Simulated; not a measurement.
# GaPNH (singlet): trial inputs and their diagnosis at distance Ga1–P2 = 2.279 Å

2 inputs are run for GaPNH (singlet) as typed; the log has to tell whether the result can be used and what must change.

The runs use an electronic-structure code, Gaussian basis; the settings change from run to run.

23 further runs of the same task are left out: 2 for a known fault of the program, 19 that didn't finish, 2 set aside as unsound or not needed.

## 1. The system

The geometry derives from a PBE0/def2-TZVP stationary point (not a proven minimum). One bond is set to the value named and the two fragments are kept rigid. No spin-orbit coupling is included. The filled d shell of Ga may be among the frozen orbitals whatever the setting's name suggests; the logs give the count.

4 atoms, charge 0, spin multiplicity 1.

Atoms are counted from 1 here; the program's logs count them from 0.

Bond lengths: Ga1–P2 2.279 Å, Ga1–H4 1.712 Å, P2–N3 1.484 Å. Angles: P2–Ga1–H4 56.7°, Ga1–P2–N3 162.7°.

Coordinates:

```mol
GaHNP
  3D, bonds by distance, orders not assigned

  4  3  0  0  0  0  0  0  0  0999 V2000
   -0.0000   -0.0059    1.0676 Ga  0  0
   -0.0000   -0.1340   -1.2078 P   0  0
    0.0000    0.2268   -2.6471 N   0  0
    0.0000    1.3696    0.0481 H   0  0
  1  2  8  0
  1  4  8  0
  2  3  8  0
M  END
```

## 2. Try 1

Input file in.yaml:

```yaml
crystal:
  periodic: [false, false, false]
  atoms:
    - {symbol: Ga, position_ang: [-0.000001, -0.005852, 1.067623]}
    - {symbol: P, position_ang: [-0.000001, -0.133977, -1.207773]}
    - {symbol: N, position_ang: [0.000007, 0.226843, -2.647097]}
    - {symbol: H, position_ang: [0.000024, 1.369613, 0.048103]}
basis:
  gaussian: {orbitals: cc-pVDZ, point_charges: [{charge: -0.50, position_ang: [2.908, 0.424, 0.838]}]}
magnetization: {spin_polarized: false}
correlation: {method: mp2, frozen_orbitals: {Ga: 9}}
accuracy: high
output: {forces: true}
```

On the command line:

```console
$ dft run in.yaml --threads 1 --pin off --events-out ev --progress --plain --max-ram 2393MiB
```

Standard output:

```text
Functional definition: HF
  name "HF"
  cite "Fock, Z. Phys. 61, 126 (1930) doi:10.1007/BF01340294"
  parent pbe
  exchange = exact_x
  correlation = 0
Error: "frozen_orbitals" has no count for P
```

Wall time 0.42 s (1 thread of Intel Xeon 6975P-C, shared host).

Diagnosis: The run was refused. The frozen-orbital counts are incomplete or too large. Cure: leave frozen_orbitals out, or give each element a count that its core has.

## 3. Try 2

Input file in.yaml:

```yaml
crystal:
  periodic: [false, false, false]
  atoms:
    - {symbol: Ga, position_ang: [-0.000001, -0.005852, 1.067623]}
    - {symbol: P, position_ang: [-0.000001, -0.133977, -1.207773]}
    - {symbol: N, position_ang: [0.000007, 0.226843, -2.647097]}
    - {symbol: H, position_ang: [0.000024, 1.369613, 0.048103]}
basis:
  gaussian: {orbitals: STO-3G}
correlation: {active_space: {ras: {orbitals: [27, 0, 6], electrons: 74, max_holes: 2, max_particles: 2}, fixed_orbitals: true}}
```

Same command.

Standard output:

```text
Functional definition: HF
  name "HF"
  cite "Fock, Z. Phys. 61, 126 (1930) doi:10.1007/BF01340294"
  parent pbe
  exchange = exact_x
  correlation = 0
356 factors; integrals over basis functions are off by at most 6.0e-5 eV
mean field evaluation 1: about -62360.5362 eV, gradient 3.7e1 eV
mean field evaluation 2: about -62360.5547 eV, gradient 3.7e1 eV
mean field evaluation 4: about -62365.6172 eV, gradient 4.0e0 eV
mean field evaluation 8: about -62365.9983 eV, gradient 3.3e-1 eV
mean field evaluation 16: about -62366.0728 eV, gradient 1.8e0 eV
mean field evaluation 32: about -62366.1550 eV, gradient 1.9e-5 eV
mean field evaluation 64: about -62366.1354 eV, gradient 7.5e-1 eV
mean field evaluation 96: about -62366.1513 eV, gradient 7.2e-1 eV
mean field evaluation 128: about -62365.7309 eV, gradient 6.5e0 eV
mean field -62366.15502007 eV, -2291.9139236894 hartree, gradient 2.4e-6 eV, S^2 0.000000; 13 other end points of the search recorded, 0 dependent functions left out
reference -62366.15502007 eV, -2291.9139236894 hartree; 27, 27 occupied and 6, 6 virtual orbitals, 356 factors
Error: 74 electrons in 33 orbitals form no window around the highest filled level of the reference
```

Wall time 1.6 s (1 thread of Intel Xeon 6975P-C, shared host).

What is wrong: The run stopped with an error. The electron count of the restricted space is wrong. Cure: count the correlated electrons again.

## 4. How the runs ended

| try | level | ended | cause | time |
| --- | --- | --- | --- | --- |
| 1 | MP2 on RHF/cc-pVDZ | refused | the frozen-orbital counts are incomplete or too large | 0.42 s |
| 2 | CISD/STO-3G | stopped by an error | the electron count of the restricted space is wrong | 1.6 s |

1 refused, 1 stopped by an error.
